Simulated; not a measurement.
# MnO (Fm-3m): the volume at zero pressure

Aim: the volume at which the pressure of MnO (Fm-3m) vanishes.

Computed with an electronic-structure code (DFT PBE+U (U_eff = 3.9 eV on Mn 3d), scalar-relativistic, plane waves, PAW, unless a step's input says otherwise).

**1. The starting structure**

The structure is cubic, space group Fm-3m (No. 225). The conventional cell has a = 4.446 Å, b = 4.446 Å, c = 4.446 Å, α = 90.00°, β = 90.00°, γ = 90.00°. Mn (site symmetry m-3m) has 6 O at 2.22 Å as nearest neighbours. Around O (site symmetry m-3m) lie 6 Mn at 2.22 Å.

As a file:

```
Mn O
1.0
     0.00000    2.22300    2.22300
     2.22300    0.00000    2.22300
     2.22300    2.22300    0.00000
Mn O
1 1
Direct
  0.00000 0.00000 0.00000
  0.50000 0.50000 0.50000
```

The moments start at Mn 5.00 μB.

**2. First run, at the start cell**

File input.yaml:

```yaml
crystal:
  lattice:
    - [0.0, 2.223, 2.223]
    - [2.223, 0.0, 2.223]
    - [2.223, 2.223, 0.0]
  atoms:
    - { symbol: Mn, position: [0.0, 0.0, 0.0], spin: 5.0 }
    - { symbol: O, position: [0.5, 0.5, 0.5] }
basis:
  ecutwfc: 420
  ecutrho_ratio: 4
kpoints:
  mp_grid: { grid: [5, 5, 5] }
hamiltonian:
  xc: pbe
  hubbard: { sites: [{ species: Mn, l: d, u_eff: 3.9 }] }
scf:
  occupations: { method: gaussian, width: 0.05 }
output:
  forces: true
  stress: true
  eigenvalues: true
  populations: true
  hubbard: { sites: [{ species: Mn, l: d }] }
magnetization:
  spin_polarized: true
```

Command:

```
> dft run input.yaml --threads 2 --pin off --max-ram 5120MiB --backend cpu --events-out ev --progress --plain --runs-dir out
```

Output:

```text
Warning: RAYON_NUM_THREADS=2 ignored (pool sized by the plan → 2); use --threads N
Mn: projections on atomic orbitals take those of the free atom [Ne] 3s2 3p6 3d5 4s2, of charge +0.00 (hamiltonian.pseudopotentials.projection_atoms); the dataset's partial waves leave at most 9.0e-7 of an orbital's norm unspanned inside its sphere
O: projections on atomic orbitals take those of the free atom [He] 2s2 2p4, of charge +0.00 (hamiltonian.pseudopotentials.projection_atoms); the dataset's partial waves leave at most 1.9e-8 of an orbital's norm unspanned inside its sphere
Engine: dft, aarch64-unknown-linux-gnu
Pseudopotentials: kind: paw
Pseudopotential: Mn, paw, valence charge 15, recommended cutoff 420 eV (normal), Mn.paw
Pseudopotential: O, paw, valence charge 6, recommended cutoff 420 eV (normal), O.paw
Functional definition: PBE
  parameter kappa = 0.804
  parameter beta = 0.06672455060314922
  exchange = pbe_x(kappa = kappa, mu = beta*pi^2/3)
  correlation = pbe_c(beta = beta)
Crystal: 2 atoms, lattice volume = 21.971 Å³
Basis set: ecut = 420 eV, 411 PW (Γ), exchange–correlation on 48×48×48 points (8 copies of the dense FFT grid, shifted against one another)
Bands: 17, of which v1, the nominal top of the filled ones, is band 11 counted from 1 (10 counted from 0)
Symmetry: 48 space group operations
Space group: Fm-3m (ITA 225), of the structure as read, at distance tolerance 2.8e-5 Å
Magnetic group: BNS 225.116 (UNI 1618), of the structure as read, at distance tolerance 2.8e-5 Å
k-points: 10 of 125
Non-local potential: Mn, projectors of the file, l = 0: 3, l = 1: 2, l = 2: 3, l = 3: 1
Non-local potential: O, projectors of the file, l = 0: 2, l = 1: 2, l = 2: 1
PAW form: soft (Blöchl's): semilocal exchange-correlation on the pseudo side does not see the compensation charge
PAW one-centre angular grid: Mn, 590 points (default); XC on 64 Gauss nodes
PAW one-centre angular grid: O, 110 points (default); XC on 64 Gauss nodes
Initial density: superposition of atomic densities (chi_scale 0.1, normalization cell, long waves kept (reshape's long-wave potential 0.00 eV rms))
Starting moments: Σ|m| = 5 μB on 1 of 2 sites
Initial wavefunctions: pseudopotential atomic-orbital guess
Functional: x = pbe(κ = 0.804, μ = 0.2195149727645171), c = pbe(β = 0.06672455060314922)
SCF iter   1: F=—  HF=-4466.238035 eV  |F-HF|=—  |Δ(HF+E_count)|=         —  Δρ=9.52e-2 (↑7.65e-2 ↓9.52e-2)  dr2=4.85e0  dr2_m=9.53e-2  M=5.000 μB ∫|m|=5.000 μB  β_m=1.00  ethr=3.10e-3  ⟨swp⟩=3.5  Hψ=1371  notcnv=0
preconditioner: auto → none  [insulator: Δε(μ)=0.356 eV  Ē_g=14.125 eV  σ=0.050 eV  W_gap=1.00  n_scr=8 (ndim 8)  ℏωp=28.6 eV  f_vac=0.000  D(μ)=0.00/eV (n_scr^D=0)  ε∞_Penn≈5.1]
SCF iter   2: F=—  HF=-4465.507259 eV  |F-HF|=—  |Δ(HF+E_count)|=   7.31e-1  Δρ=2.47e-2 (↑2.47e-2 ↓2.41e-2)  dr2=3.91e-1  dr2_m=2.35e-2  M=5.000 μB ∫|m|=5.000 μB  β_m=1.00  ethr=3.10e-3  ⟨swp⟩=2.9  Hψ=853  notcnv=0  defer=26
SCF iter   3: F=—  HF=-4465.479243 eV  |F-HF|=—  |Δ(HF+E_count)|=   2.80e-2  Δρ=1.16e-2 (↑1.16e-2 ↓1.06e-2)  dr2=6.88e-2  dr2_m=1.32e-3  M=5.000 μB ∫|m|=5.000 μB  β_m=1.00  ethr=1.86e-3  ⟨swp⟩=2.0  Hψ=526  notcnv=0  defer=26
SCF iter   4: F=—  HF=-4465.507704 eV  |F-HF|=—  |Δ(HF+E_count)|=   2.85e-2  Δρ=6.77e-3 (↑6.77e-3 ↓5.38e-3)  dr2=1.10e-2  dr2_m=6.71e-4  M=5.000 μB ∫|m|=5.000 μB  β_m=0.30  ethr=3.28e-4  ⟨swp⟩=2.5  Hψ=524  notcnv=0  defer=26
Mixer restart at iter 4: flushing history
spin-set hold released at iteration 4 (site moments contracting): the magnetisation degrees of freedom join the quasi-Newton model from the next iteration; the mixer history was flushed
SCF iter   5: F=—  HF=-4465.516918 eV  |F-HF|=—  |Δ(HF+E_count)|=   9.21e-3  Δρ=4.50e-3 (↑4.50e-3 ↓3.55e-3)  dr2=5.11e-3  dr2_m=4.30e-4  M=5.000 μB ∫|m|=5.000 μB  β_m=0.64  ethr=5.22e-5  ⟨swp⟩=2.0  Hψ=399  notcnv=0  defer=26
SCF iter   6: F=—  HF=-4465.528709 eV  |F-HF|=—  |Δ(HF+E_count)|=   1.18e-2  Δρ=2.69e-3 (↑2.18e-3 ↓2.69e-3)  dr2=3.89e-3  dr2_m=8.58e-5  M=5.000 μB ∫|m|=5.000 μB  β_m=0.50  ethr=2.44e-5  ⟨swp⟩=2.1  Hψ=617  notcnv=0  defer=26
SCF iter   7: F=—  HF=-4465.527751 eV  |F-HF|=—  |Δ(HF+E_count)|=   9.58e-4  Δρ=8.04e-4 (↑8.04e-4 ↓3.34e-4)  dr2=7.03e-5  dr2_m=5.81e-5  M=5.000 μB ∫|m|=5.000 μB  β_m=0.58  ethr=1.85e-5  ⟨swp⟩=2.0  Hψ=475  notcnv=0  defer=26
SCF iter   8: F=—  HF=-4465.527754 eV  |F-HF|=—  |Δ(HF+E_count)|=   2.82e-6  Δρ=2.38e-4 (↑1.13e-4 ↓2.38e-4)  dr2=2.68e-6  dr2_m=5.87e-6  M=5.000 μB ∫|m|=5.000 μB  β_m=0.64  ethr=3.35e-7  ⟨swp⟩=2.2  Hψ=489  notcnv=0  defer=26
SCF iter   9: F=—  HF=-4465.527754 eV  |F-HF|=—  |Δ(HF+E_count)|=   2.34e-7  Δρ=8.37e-5 (↑8.37e-5 ↓3.53e-5)  dr2=4.35e-7  dr2_m=6.53e-7  M=5.000 μB ∫|m|=5.000 μB  β_m=0.65  ethr=1.27e-8  ⟨swp⟩=2.0  Hψ=507  notcnv=0  defer=26
SCF iter  10: F=-4465.527754 eV  HF=-4465.527754 eV  |F-HF|=5.85e-9  |Δ(HF+E_count)|=   5.94e-9  Δρ=8.83e-6 (↑8.40e-6 ↓8.83e-6)  dr2=2.48e-9  dr2_m=1.43e-8  M=5.000 μB ∫|m|=5.000 μB  ethr=4.76e-10  ⟨swp⟩=6.8  Hψ=1626  notcnv=0
SCF 1 converged in 10 iterations: F = -4465.527754 eV  dr2 = 2.48e-9
SCF converged after 10 iterations
Magnetization: 5.0000 μB (13.0000 up, 8.0000 down)
Absolute magnetization: 5.0000 μB (∫|ρ↑−ρ↓|, with the PAW one-centre terms)
Spin contamination: 0.0046 ħ² per cell (⟨S²⟩ above its minimum at these occupations)
Per-site moments (μB) at R_I (Å): [(4.276998842032057, 0.9169875), (0.1830621942595517, 0.9169875)]
Free energy (F): -4465.527754 eV
Harris-Foulkes:  -4465.527754 eV  (|F-HF|=5.85e-9)
Internal energy: -4465.527754 eV  (E = F + TS)
E sigma→0 (E₀):  -4465.527754 eV
Entropy (-TS):   -0.000000 eV (-0.000 meV/atom)
Fermi energy:    12.769186 eV
--- Per-component energies (eV) ---
  E_band       = -256.340803
  E_kinetic    = 473.901260
  E_local      = -2231.952775  (includes V_loc(G=0)·N_el)
  E_nonlocal   = 303.746982
  E_hartree    = 894.826024
  E_xc         = -184.671837
  E_vxc        = -235.910991  (∫ρ·V_xc dr)
  E_hubbard    = 0.515444  (on-site DFT+U / exact-exchange correction)
  E_vhub       = -9.215550  (the Hubbard potential's part of the band-sum identity)
  E_paw        = -1466.402751  (= ΣΔE_a)
  E_vpaw       = -346.563472  (= ΣTr[D̂ρ^β])
  E_aug_tail   = 0.002417  (compensation charges beyond the density's cutoff)
  E_ewald      = -2255.492519
  E_smearing   = -0.000000  (= −TS)
  E_closure    = 0.000000  (closes the sum)
  Σ components = -4465.527754   (vs F -4465.527754, Δ=0.00e0)
--- Forces (eV/Å), atoms counted from 1 ---
  atom   1  Mn    -0.00000000     0.00000000     0.00000000
  atom   2  O      0.00000000    -0.00000000     0.00000000
  max |Σ_I F_I| component: 2.10e-29 eV/Å
--- Stress (GPa, compression-positive) ---
        9.298532      -0.000000      -0.000000
       -0.000000       9.298532      -0.000000
       -0.000000       0.000000       9.298532
  P = ⅓ Tr σ = 9.2985 GPa (92.985 kbar)
--- Band table (eV; the first three rows and the last of 20) ---
  k-point 0 ↑: bands = ["-68.4620", "-37.1978", "-37.1978", "-37.1978", "-6.5387", "8.0331", "8.0331", "8.0331", "8.5692", "8.5692", "10.0283", "10.0283", "10.0283", "12.9151", "27.2738", "29.5704", "29.5704"]
  k-point 1 ↑: bands = ["-68.4600", "-37.2198", "-37.2007", "-37.2007", "-6.2101", "6.8836", "7.3641", "7.3641", "8.3913", "8.3913", "9.3844", "11.3276", "11.3276", "15.0011", "24.1891", "28.0064", "28.0064"]
  k-point 2 ↑: bands = ["-68.4579", "-37.2549", "-37.2052", "-37.2052", "-5.6135", "4.9926", "6.4357", "6.4357", "8.8532", "8.8532", "9.8517", "12.6021", "12.6021", "16.7597", "21.5125", "25.5484", "25.5484"]
  k-point 9 ↓: bands = ["-63.4061", "-32.3016", "-32.2833", "-32.2666", "-5.0814", "7.4602", "8.4598", "8.8724", "15.9573", "16.8943", "17.1951", "17.5796", "17.9117", "21.4277", "23.1614", "23.7608", "26.9802"]
Occupation matrices written to <dir>
--- Löwdin populations: 2 sites ---
  site symbol       q [e]    m [muB]
     0     Mn     13.7521     4.7489
     1      O      7.1224     0.2292
  spilling = 0.005975 (of n_electrons = 21.000000)
--- Occupation matrices: 1 shell (run DFT+U table (all-electron-ortho-atomic); ε = 2.57e-3) ---
  Mn0 d_3D: site group Oh (m-3m)
  Mn0 d_3D up     Tr n = 4.9858  λ = 0.995 0.995 0.999 0.999 0.999  [2× z2 0.50 (Eg 1.00) Eg(1.00) | 3× xz 0.33 (T2g 1.00) T2g(1.00)]
  Mn0 d_3D dn     Tr n = 0.2688  λ = 0.030 0.030 0.030 0.089 0.089  [3× xz 0.33 (T2g 1.00) T2g(1.00) | 2× z2 0.50 (Eg 1.00) Eg(1.00)]
  Tr n, λ and their labels are of the run-group-symmetrised matrices; stabiliser: 48 of 96 elements of G0×{1,Θ} (closed), max defect 2.4e-15 at τ = 5.4e-4
```

Wall time 1.3 s (2 threads of Arm Neoverse V1, shared host); peak memory 0.28 GiB.

In short: volume 10.985 Å³/atom, pressure 9.30 GPa, gap on the mesh 0.31 eV, moments in the atoms' spheres Mn 4.28; O 0.18 μB.

**3. The same volume, run 2**

Changes to input.yaml since step 2:

```diff
@@ -12,3 +12,3 @@
 kpoints:
-  mp_grid: { grid: [5, 5, 5] }
+  mp_grid: { grid: [12, 12, 12] }
 hamiltonian:
@@ -18,2 +18,3 @@
   occupations: { method: gaussian, width: 0.05 }
+  lower_state_search: "off"
 output:
@@ -26 +27,7 @@
   spin_polarized: true
+checkpoint:
+  read: start.run
+  write: ck
+  compress: false
+  write_wavefunctions: false
+  write_every: 100000
```

start.run holds the state that an earlier run reached from these same starting moments.

Command:

```
> dft run input.yaml --threads 2 --pin off --max-ram 5120MiB --backend cpu --events-out ev --progress --plain --runs-dir out
```

Output:

```text
Warning: RAYON_NUM_THREADS=2 ignored (pool sized by the plan → 2); use --threads N
Mn: projections on atomic orbitals take those of the free atom [Ne] 3s2 3p6 3d5 4s2, of charge +0.00 (hamiltonian.pseudopotentials.projection_atoms); the dataset's partial waves leave at most 9.0e-7 of an orbital's norm unspanned inside its sphere
O: projections on atomic orbitals take those of the free atom [He] 2s2 2p4, of charge +0.00 (hamiltonian.pseudopotentials.projection_atoms); the dataset's partial waves leave at most 1.9e-8 of an orbital's norm unspanned inside its sphere
Engine: dft, aarch64-unknown-linux-gnu
Pseudopotentials: kind: paw
Pseudopotential: Mn, paw, valence charge 15, recommended cutoff 420 eV (normal), Mn.paw
Pseudopotential: O, paw, valence charge 6, recommended cutoff 420 eV (normal), O.paw
Functional definition: PBE
  parameter kappa = 0.804
  parameter beta = 0.06672455060314922
  exchange = pbe_x(kappa = kappa, mu = beta*pi^2/3)
  correlation = pbe_c(beta = beta)
Crystal: 2 atoms, lattice volume = 21.971 Å³
Basis set: ecut = 420 eV, 411 PW (Γ), exchange–correlation on 48×48×48 points (8 copies of the dense FFT grid, shifted against one another)
Bands: 17, of which v1, the nominal top of the filled ones, is band 11 counted from 1 (10 counted from 0)
Symmetry: 48 space group operations
Space group: Fm-3m (ITA 225), of the structure as read, at distance tolerance 2.8e-5 Å
Magnetic group: BNS 225.116 (UNI 1618), of the structure as read, at distance tolerance 2.8e-5 Å
k-points: 72 of 1728
Non-local potential: Mn, projectors of the file, l = 0: 3, l = 1: 2, l = 2: 3, l = 3: 1
Non-local potential: O, projectors of the file, l = 0: 2, l = 1: 2, l = 2: 1
PAW form: soft (Blöchl's): semilocal exchange-correlation on the pseudo side does not see the compensation charge
PAW one-centre angular grid: Mn, 590 points (default); XC on 64 Gauss nodes
PAW one-centre angular grid: O, 110 points (default); XC on 64 Gauss nodes
Initial density: read from a saved state, or passed on in memory by an earlier SCF of this step, an earlier step, the calling program or the single point that the run made first
Stability of the state it starts from, as read at its close in the collinear treatment: not read negative (Ritz values of 1 − χ₀K, real part plus size of imaginary part, from 0.91 to 1.0, by its mixing steps under the symmetry group of the SCF that read it); its run was given moments
Starting moments: Σ|m| = 5 μB on 1 of 2 sites; this step starts from the density that it was given
Initial wavefunctions: pseudopotential atomic-orbital guess
Functional: x = pbe(κ = 0.804, μ = 0.2195149727645171), c = pbe(β = 0.06672455060314922)
iter 1 solved again at ethr=1.02e-7 eV; its pass at ethr=3.10e-3 eV (dr2=2.15e-5 eV) is discarded
SCF iter   1: F=—  HF=-4465.531509 eV  |F-HF|=—  |Δ(HF+E_count)|=         —  Δρ=2.51e-4 (↑2.51e-4 ↓9.71e-5)  dr2=2.45e-5  dr2_m=1.67e-6  M=5.000 μB ∫|m|=5.000 μB  β_m=0.30  ethr=1.02e-7  ⟨swp⟩=2.1  Hψ=15466  notcnv=0
preconditioner: auto → none  [insulator: Δε(μ)=0.123 eV  Ē_g=14.477 eV  σ=0.050 eV  W_gap=0.87  n_scr=8 (ndim 8)  ℏωp=28.6 eV  f_vac=0.000  D(μ)=0.01/eV (n_scr^D=0)  ε∞_Penn≈4.9]
SCF iter   2: F=—  HF=-4465.531504 eV  |F-HF|=—  |Δ(HF+E_count)|=   5.03e-6  Δρ=1.08e-4 (↑1.08e-4 ↓7.78e-5)  dr2=1.88e-6  dr2_m=1.05e-6  M=5.000 μB ∫|m|=5.000 μB  β_m=0.33  ethr=1.02e-7  ⟨swp⟩=2.1  Hψ=3191  notcnv=0
SCF iter   3: F=—  HF=-4465.531504 eV  |F-HF|=—  |Δ(HF+E_count)|=   4.50e-7  Δρ=6.48e-5 (↑6.48e-5 ↓5.34e-5)  dr2=5.01e-7  dr2_m=5.19e-7  M=5.000 μB ∫|m|=5.000 μB  β_m=0.53  ethr=8.97e-9  ⟨swp⟩=1.7  Hψ=2933  notcnv=0
iter 4 did not close the SCF: its close was put off for a magnetic moment that had not settled (scf_convergence_deferred on its scf_iter line)
SCF iter   4: F=-4465.531505 eV  HF=-4465.531505 eV  |F-HF|=2.50e-8  |Δ(HF+E_count)|=   6.98e-7  Δρ=2.71e-5 (↑2.34e-5 ↓2.71e-5)  dr2=8.69e-8  dr2_m=9.91e-8  M=5.000 μB ∫|m|=5.000 μB  β_m=0.56  ethr=4.76e-10  ⟨swp⟩=2.8  Hψ=7719  notcnv=0
SCF iter   5: F=-4465.531505 eV  HF=-4465.531505 eV  |F-HF|=3.77e-9  |Δ(HF+E_count)|=   8.04e-8  Δρ=7.58e-6 (↑7.58e-6 ↓5.75e-6)  dr2=1.83e-9  dr2_m=8.17e-9  M=5.000 μB ∫|m|=5.000 μB  ethr=4.14e-10  ⟨swp⟩=1.9  Hψ=7521  notcnv=0
SCF 1 converged in 5 iterations: F = -4465.531505 eV  dr2 = 1.83e-9
SCF converged after 5 iterations
Magnetization: 5.0000 μB (13.0000 up, 8.0000 down)
Absolute magnetization: 5.0000 μB (∫|ρ↑−ρ↓|, with the PAW one-centre terms)
Spin contamination: 0.0049 ħ² per cell (⟨S²⟩ above its minimum at these occupations)
Per-site moments (μB) at R_I (Å): [(4.276885974257988, 0.9169875), (0.1817831512319331, 0.9169875)]
Free energy (F): -4465.531505 eV
Harris-Foulkes:  -4465.531505 eV  (|F-HF|=3.77e-9)
Internal energy: -4465.531494 eV  (E = F + TS)
E sigma→0 (E₀):  -4465.531500 eV
Entropy (-TS):   -0.000011 eV (-0.005 meV/atom)
Fermi energy:    12.869549 eV
--- Per-component energies (eV) ---
  E_band       = -256.407958
  E_kinetic    = 473.884529
  E_local      = -2231.853257  (includes V_loc(G=0)·N_el)
  E_nonlocal   = 303.714634
  E_hartree    = 894.750728
  E_xc         = -184.679651
  E_vxc        = -235.921441  (∫ρ·V_xc dr)
  E_hubbard    = 0.516069  (on-site DFT+U / exact-exchange correction)
  E_vhub       = -9.213387  (the Hubbard potential's part of the band-sum identity)
  E_paw        = -1466.374441  (= ΣΔE_a)
  E_vpaw       = -346.521754  (= ΣTr[D̂ρ^β])
  E_aug_tail   = 0.002416  (compensation charges beyond the density's cutoff)
  E_ewald      = -2255.492519
  E_smearing   = -0.000011  (= −TS)
  E_closure    = 0.000000  (closes the sum)
  Σ components = -4465.531505   (vs F -4465.531505, Δ=0.00e0)
--- Forces (eV/Å), atoms counted from 1 ---
  atom   1  Mn    -0.00000000     0.00000000    -0.00000000
  atom   2  O      0.00000000    -0.00000000     0.00000000
  max |Σ_I F_I| component: 1.80e-29 eV/Å
--- Stress (GPa, compression-positive) ---
        9.305880       0.000000      -0.000000
        0.000000       9.305880      -0.000000
        0.000000      -0.000000       9.305880
  P = ⅓ Tr σ = 9.3059 GPa (93.059 kbar)
--- Band table (eV; the first three rows and the last of 144) ---
  k-point 0 ↑: bands = ["-68.4643", "-37.1999", "-37.1999", "-37.1999", "-6.5430", "8.0313", "8.0313", "8.0313", "8.5682", "8.5682", "10.0238", "10.0238", "10.0238", "12.9118", "27.2701", "29.5683", "29.5683"]
  k-point 1 ↑: bands = ["-68.4639", "-37.2042", "-37.2005", "-37.2005", "-6.4812", "7.8566", "7.9993", "7.9993", "8.3273", "8.3273", "9.7021", "10.3820", "10.3820", "13.4604", "26.4447", "29.3315", "29.3315"]
  k-point 2 ↑: bands = ["-68.4628", "-37.2159", "-37.2020", "-37.2020", "-6.3079", "7.2321", "7.5761", "7.5761", "8.3229", "8.3229", "9.3978", "11.0487", "11.0487", "14.5450", "24.8467", "28.4754", "28.4754"]
  k-point 71 ↓: bands = ["-63.4084", "-32.2954", "-32.2954", "-32.2753", "-5.0331", "8.0270", "8.0270", "8.5694", "16.4116", "16.4116", "17.1199", "17.6817", "17.7818", "22.4429", "23.2446", "23.2446", "25.9610"]
Occupation matrices written to <dir>
--- Löwdin populations: 2 sites ---
  site symbol       q [e]    m [muB]
     0     Mn     13.7524     4.7495
     1      O      7.1217     0.2282
  spilling = 0.005991 (of n_electrons = 21.000000)
--- Occupation matrices: 1 shell (run DFT+U table (all-electron-ortho-atomic); ε = 1.43e-3) ---
  Mn0 d_3D: site group Oh (m-3m)
  Mn0 d_3D up     Tr n = 4.9854  λ = 0.994 0.994 0.999 0.999 0.999  [2× z2 0.50 (Eg 1.00) Eg(1.00) | 3× xz 0.33 (T2g 1.00) T2g(1.00)]
  Mn0 d_3D dn     Tr n = 0.2688  λ = 0.030 0.030 0.030 0.089 0.089  [3× xz 0.33 (T2g 1.00) T2g(1.00) | 2× z2 0.50 (Eg 1.00) Eg(1.00)]
  Tr n, λ and their labels are of the run-group-symmetrised matrices; stabiliser: 48 of 96 elements of G0×{1,Θ} (closed), max defect 2.4e-15 at τ = 3.0e-4
```

It took 2.8 s on 2 threads of Arm Neoverse V1, shared host; peak memory 0.33 GiB.

Read off: volume 10.985 Å³/atom, pressure 9.31 GPa, gap on the mesh 0.12 eV, moments in the atoms' spheres Mn 4.28; O 0.18 μB.

[end of part 1 of 3]
